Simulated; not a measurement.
# AgPt3: stress in a strained cell

AgPt3 is deformed so: equal xy, yz and zx engineering shear strains of -1 %. What stress and forces result, by LAPW, PAW and all-electron datasets made for the crystal?

Computed with an electronic-structure code (DFT LDA, scalar-relativistic, unless a step's input says otherwise).

### 1 The starting structure

It takes space group Pm-3m (No. 221, cubic). The conventional cell has a = 3.900 Å, b = 3.900 Å, c = 3.900 Å, α = 90.00°, β = 90.00°, γ = 90.00°. Around Ag (site symmetry m-3m) lie 12 Pt at 2.76 Å. Pt (site symmetry 4/mmm) is surrounded by 8 Pt at 2.76 Å and 4 Ag at 2.76 Å.

Structure file:

```xyz
4
Lattice="3.9000 0.0000 0.0000 0.0000 3.9000 0.0000 0.0000 0.0000 3.9000" Properties=species:S:1:pos:R:3 pbc="T T T"
Ag    0.0000    0.0000    0.0000
Pt    0.0000    1.9500    1.9500
Pt    1.9500    0.0000    1.9500
Pt    1.9500    1.9500    0.0000
```

Atoms are numbered in the order of the input: Ag1, Pt2, Pt3, Pt4.

### 2 After the deformation

Space group Pm-3m before, R-3m after.

### 3 All-electron LAPW

input.yaml reads:

```yaml
crystal:
  lattice:
    - [3.9, -0.0195, -0.0195]
    - [-0.0195, 3.9, -0.0195]
    - [-0.0195, -0.0195, 3.9]
  atoms:
    - { symbol: Ag, position: [0.0, 0.0, 0.0] }
    - { symbol: Pt, position: [0.0, 0.5, 0.5] }
    - { symbol: Pt, position: [0.5, 0.0, 0.5] }
    - { symbol: Pt, position: [0.5, 0.5, 0.0] }
kpoints:
  mp_grid: { grid: [9, 9, 9] }
  band_path:
    path:
      - [0.0, 0.0, 0.0]
      - [0.5, 0.0, 0.0]
      - [0.5, -0.5, 0.5]
      - [0.4901240068, -0.5098759932, 0.4901240068]
      - [0.4901240068, 0.4901240068, 0.4901240068]
      - [0.0, 0.0, 0.0]
      - [0.5, -0.5, 0.0]
    npoints: 5
scf:
  occupations: { method: fermi_dirac, width: 0.08 }
hamiltonian:
  xc: lda
  pseudopotentials: { kind: all_electron, lapw: { basis_error: 0.0005 } }
output:
  forces: true
  stress: true
  eigenvalues: true
```

Run with:

```bash
$ dft run input.yaml --threads 1 --pin off --max-ram 4096MiB --backend cpu --events-out ev --progress --plain --runs-dir out
```

Output:

```text
LAPW: plane waves up to 8.837 Å⁻¹, error target 5.0e-4 eV per atom; small_component_spin mean_spin; Ag in spheres of 1.372 Å, 29 of its electrons in bands, Dirac shells []; Pt in spheres of 1.372 Å, 42 of its electrons in bands, Dirac shells []
Engine: dft
Pseudopotentials: kind: all_electron
Pseudopotential: Ag, LAPW, valence charge 29, Koelling and Harmon's equation, gaussian nucleus
Pseudopotential: Pt, LAPW, valence charge 42, Koelling and Harmon's equation, gaussian nucleus
Functional definition: SPW92
  exchange = slater_x
  correlation = pw_c
Crystal: 4 atoms, lattice volume = 59.315 Å³
Basis set: ecut = 297.5400489924571 eV, 727 PW (Γ), exchange–correlation at level 2
Bands: 93, of which v1, the nominal top of the filled ones, is band 78 counted from 1 (77 counted from 0)
Symmetry: 12 space group operations
Space group: R-3m (ITA 166), of the structure as read, at distance tolerance 3.9e-5 Å
k-points: 85 of 729
Non-local potential: Ag, projectors of the file, none
Non-local potential: Pt, projectors of the file, none
Initial density: superposition of atomic densities (chi_scale 0.1, normalization cell, long waves kept (reshape's long-wave potential 0.00 eV rms))
Initial wavefunctions: plane waves of lowest kinetic energy (no species holds an atomic orbital)
Functional: x = slater, c = lda
iter 1 solved again at ethr=1.92e-4 eV; its pass at ethr=1.00e-1 eV (dr2=2.97e-1 eV) is discarded
SCF iter   1: F=—  HF=-1646563.894162 eV  |F-HF|=—  |Δ(HF+E_count)|=         —  Δρ=3.06e-2  dr2=2.98e-1  ethr=1.92e-4  ⟨swp⟩=2.9  Hψ=48949  notcnv=0
preconditioner: auto → Kerker (q_TF=auto, 3.202 Å⁻¹)  [metal: Δε(μ)=0.014 eV  Ē_g=14.281 eV  σ=0.080 eV  W_gap=0.04  n_scr=26 (ndim 8)  ℏωp=30.9 eV  f_vac=0.004  D(μ)=3.12/eV (n_scr^D=26)]
iter 2 solved again at ethr=1.19e-5 eV; its pass at ethr=1.92e-4 eV (dr2=1.84e-2 eV) is discarded
SCF iter   2: F=—  HF=-1646562.584417 eV  |F-HF|=—  |Δ(HF+E_count)|=    1.31e0  Δρ=6.42e-3  dr2=1.85e-2  ethr=1.19e-5  ⟨swp⟩=2.0  Hψ=40569  notcnv=0
SCF iter   3: F=—  HF=-1646562.451256 eV  |F-HF|=—  |Δ(HF+E_count)|=   1.33e-1  Δρ=8.31e-3  dr2=4.96e-2  ethr=1.19e-5  ⟨swp⟩=2.0  Hψ=23081  notcnv=0
SCF iter   4: F=—  HF=-1646562.432553 eV  |F-HF|=—  |Δ(HF+E_count)|=         —  Δρ=5.09e-3  dr2=1.44e-2  ethr=1.19e-5  ⟨swp⟩=2.0  Hψ=22653  notcnv=0
the basis was enlarged: its passes take 1.4 MiB over the memory plan, 1 of 1 planned eigensolver slots
SCF iter   5: F=—  HF=-1646562.428595 eV  |F-HF|=—  |Δ(HF+E_count)|=   3.96e-3  Δρ=3.28e-3  dr2=9.38e-3  ethr=9.30e-6  ⟨swp⟩=2.0  Hψ=21391  notcnv=0
SCF iter   6: F=—  HF=-1646562.427985 eV  |F-HF|=—  |Δ(HF+E_count)|=   6.11e-4  Δρ=1.55e-3  dr2=2.17e-3  ethr=6.05e-6  ⟨swp⟩=2.0  Hψ=22291  notcnv=0
SCF iter   7: F=—  HF=-1646562.427842 eV  |F-HF|=—  |Δ(HF+E_count)|=   1.42e-4  Δρ=3.46e-4  dr2=1.17e-4  ethr=1.40e-6  ⟨swp⟩=2.0  Hψ=23078  notcnv=0
SCF iter   8: F=—  HF=-1646562.427821 eV  |F-HF|=—  |Δ(HF+E_count)|=   2.13e-5  Δρ=1.60e-4  dr2=2.27e-5  ethr=7.56e-8  ⟨swp⟩=2.0  Hψ=23078  notcnv=0
SCF iter   9: F=—  HF=-1646562.427819 eV  |F-HF|=—  |Δ(HF+E_count)|=   1.88e-6  Δρ=5.50e-5  dr2=3.88e-6  ethr=1.47e-8  ⟨swp⟩=2.0  Hψ=23078  notcnv=0
SCF iter  10: F=—  HF=-1646562.427818 eV  |F-HF|=—  |Δ(HF+E_count)|=   9.37e-7  Δρ=1.80e-5  dr2=2.13e-7  ethr=2.50e-9  ⟨swp⟩=2.0  Hψ=23078  notcnv=0
SCF iter  11: F=—  HF=-1646562.427818 eV  |F-HF|=—  |Δ(HF+E_count)|=   6.19e-8  Δρ=7.59e-6  dr2=2.86e-8  ethr=1.38e-10  ⟨swp⟩=2.0  Hψ=23078  notcnv=0
SCF iter  12: F=-1646562.427818 eV  HF=-1646562.427818 eV  |F-HF|=4.05e-8  |Δ(HF+E_count)|=   2.72e-8  Δρ=2.00e-6  dr2=3.19e-9  ethr=1.99e-11 (applied; sched 1.85e-11)  ⟨swp⟩=2.0  Hψ=23080  notcnv=0
SCF 1 converged in 12 iterations: F = -1646562.427818 eV  dr2 = 3.19e-9
NSCF: frozen V_eff on 31 k-points
SCF converged after 12 iterations
Free energy (F): -1646562.427818 eV
Harris-Foulkes:  -1646562.427818 eV  (|F-HF|=4.05e-8)
Internal energy: -1646562.358710 eV  (E = F + TS)
E sigma→0 (E₀):  -1646562.393264 eV
Entropy (-TS):   -0.069108 eV (-17.277 meV/atom)
Fermi energy:    27.070894 eV
--- Per-component energies (eV) ---
  E_band       = -13447.438216
  E_kinetic    = 1856322.173398
  E_xc         = -32176.155859
  E_electrostatic = -3470708.376250  (all electrons and nuclei)
  E_smearing   = -0.069108  (= −TS)
  E_closure    = 0.000000  (closes the sum)
  E_atoms      = -1646536.054429  (free atoms, spherical and without spin; not in F)
  Σ components = -1646562.427818   (vs F -1646562.427818, Δ=0.00e0)
  Basis errors (estimates in eV, not in F): energy 1.1e-4 per atom: plane waves 8.6e-5 (4.4e-5 summed), levels above the bands 9.4e-100, relativity 5.0e-9, radial functions 2.0e-5, core shells 1.5e-7; eigenvalues (radial functions only) 5.4e-7; not estimated: angular momenta, meshes, grids; target (lapw.basis_error) 5.0e-4; muffin-tin radii Ag 1.372 Å, Pt 1.372 Å
--- Forces (eV/Å), atoms counted from 1 ---
  atom   1  Ag    -0.00000000     0.00000000    -0.00000000
  atom   2  Pt    -0.00000000     0.00000000     0.00000000
  atom   3  Pt     0.00000000     0.00000000     0.00000000
  atom   4  Pt    -0.00000000     0.00000000     0.00000000
  max |Σ_I F_I| component: 9.20e-31 eV/Å
--- Stress (GPa, compression-positive) ---
        2.406525       1.093091       1.093091
        1.093091       2.406525       1.093091
        1.093091       1.093091       2.406525
  P = ⅓ Tr σ = 2.4065 GPa (24.065 kbar)
--- Band table (eV; the first three rows and the last of 85) ---
  k-point 0: bands = ["-328.2403", "-328.2389", "-328.2389", "-328.2302", "-328.2302", "-275.6419", "-275.6419", "-275.6419", "-275.6404", "-275.6404", "-275.6404", "-275.5920", "-275.5920", "-275.5920", "-275.5865", "-275.5865", "-275.5865", "-275.5798", "-275.5798", "-275.5798", "-71.2792", "-71.2429", "-71.2429", "-64.5652", "-39.8586", "-39.8578", "-39.8578", "-39.8511", "-39.8490", "-39.8490", "-39.8309", "-39.8306", "-39.8306", "-39.8289", "-39.8289", "-39.8282", "-39.8110", "-39.8110", "-39.8108", "-39.7880", "-39.7877", "-39.7877", "-39.7872", "-39.7872", "-39.7868", "-28.1439", "-28.1293", "-28.1293", "-25.5951", "-25.5951", "-25.5644", "-25.3424", "-25.3363", "-25.3363", "-25.2433", "-25.2388", "-25.2388", "17.2186", "19.9996", "19.9996", "20.1755", "20.4252", "20.4299", "20.4299", "22.9210", "22.9210", "23.0891", "24.6882", "24.6882", "26.4811", "26.4811", "26.5196", "26.6627", "26.6627", "27.3922", "27.8453", "27.8453", "27.8602", "28.9824", "28.9901", "28.9901", "35.7516", "35.7516", "37.2232", "38.3105", "38.3105", "38.6194", "38.7997", "39.1223", "39.1223", "42.2921", "46.9721", "46.9721"]
  k-point 1: bands = ["-328.2403", "-328.2389", "-328.2389", "-328.2302", "-328.2302", "-275.6419", "-275.6419", "-275.6419", "-275.6404", "-275.6404", "-275.6404", "-275.5920", "-275.5920", "-275.5920", "-275.5865", "-275.5865", "-275.5865", "-275.5798", "-275.5798", "-275.5798", "-71.2782", "-71.2439", "-71.2429", "-64.5652", "-39.8585", "-39.8578", "-39.8578", "-39.8511", "-39.8490", "-39.8490", "-39.8309", "-39.8306", "-39.8306", "-39.8289", "-39.8289", "-39.8282", "-39.8110", "-39.8110", "-39.8108", "-39.7880", "-39.7877", "-39.7877", "-39.7872", "-39.7872", "-39.7869", "-28.1435", "-28.1289", "-28.1289", "-25.5901", "-25.5866", "-25.5583", "-25.3432", "-25.3383", "-25.3371", "-25.2525", "-25.2447", "-25.2432", "17.3822", "20.0748", "20.1096", "20.2824", "20.4911", "20.5232", "20.5265", "22.8629", "22.9923", "23.1253", "24.5769", "24.7163", "26.0409", "26.0672", "26.4640", "26.5039", "26.6120", "27.2191", "27.2592", "27.2948", "27.8496", "28.2074", "29.9271", "29.9279", "35.5787", "35.9590", "37.6003", "38.3796", "38.4069", "38.8103", "38.8668", "39.0514", "39.3467", "42.5266", "46.5398", "46.9641"]
  k-point 2: bands = ["-328.2403", "-328.2389", "-328.2389", "-328.2302", "-328.2302", "-275.6419", "-275.6419", "-275.6419", "-275.6404", "-275.6404", "-275.6404", "-275.5920", "-275.5920", "-275.5920", "-275.5865", "-275.5865", "-275.5865", "-275.5798", "-275.5798", "-275.5798", "-71.2755", "-71.2466", "-71.2429", "-64.5652", "-39.8585", "-39.8578", "-39.8577", "-39.8509", "-39.8492", "-39.8490", "-39.8309", "-39.8307", "-39.8306", "-39.8289", "-39.8289", "-39.8283", "-39.8110", "-39.8110", "-39.8109", "-39.7879", "-39.7877", "-39.7876", "-39.7873", "-39.7872", "-39.7869", "-28.1425", "-28.1281", "-28.1281", "-25.5767", "-25.5637", "-25.5399", "-25.3459", "-25.3446", "-25.3389", "-25.2836", "-25.2552", "-25.2548", "17.8582", "20.2549", "20.4137", "20.5947", "20.6751", "20.8086", "20.8135", "22.6276", "23.1881", "23.2931", "24.2611", "24.7951", "25.0733", "25.0994", "25.9756", "26.4376", "26.4619", "26.5555", "26.5794", "26.6730", "26.8978", "27.8493", "31.4053", "31.4074", "35.1864", "35.5026", "37.9978", "38.0096", "38.6108", "39.1477", "39.6471", "39.9407", "40.3037", "43.1922", "45.7670", "46.7211"]
  k-point 84: bands = ["-328.2403", "-328.2389", "-328.2389", "-328.2302", "-328.2302", "-275.6419", "-275.6419", "-275.6419", "-275.6404", "-275.6404", "-275.6404", "-275.5920", "-275.5920", "-275.5920", "-275.5865", "-275.5865", "-275.5865", "-275.5798", "-275.5798", "-275.5798", "-71.2564", "-71.2554", "-71.2529", "-64.5652", "-39.8593", "-39.8593", "-39.8553", "-39.8499", "-39.8498", "-39.8494", "-39.8323", "-39.8310", "-39.8310", "-39.8284", "-39.8284", "-39.8273", "-39.8122", "-39.8103", "-39.8103", "-39.7881", "-39.7878", "-39.7878", "-39.7871", "-39.7871", "-39.7868", "-28.1474", "-28.1330", "-28.1325", "-25.7281", "-25.4990", "-25.4980", "-25.4978", "-25.3049", "-25.3047", "-25.2278", "-25.2274", "-25.2193", "19.7682", "19.8377", "19.8686", "20.4017", "22.4293", "22.4330", "22.7711", "22.8864", "23.0277", "23.2460", "23.4141", "23.5107", "25.4007", "25.6690", "25.7598", "26.1242", "26.3142", "26.3369", "26.7217", "26.7909", "27.4290", "27.5209", "27.9443", "28.0448", "32.5943", "32.7908", "33.1588", "34.4916", "41.8369", "41.9650", "42.0010", "42.0343", "45.5827", "45.6426", "45.9716", "46.1000"]
```

It took 2.1 min on 1 thread of Intel Xeon 6975P-C (Granite Rapids), shared host; peak memory 1.4 GiB.

Read from it: pressure 2.41 GPa; no gap.

(Continued in part 2 of 2.)
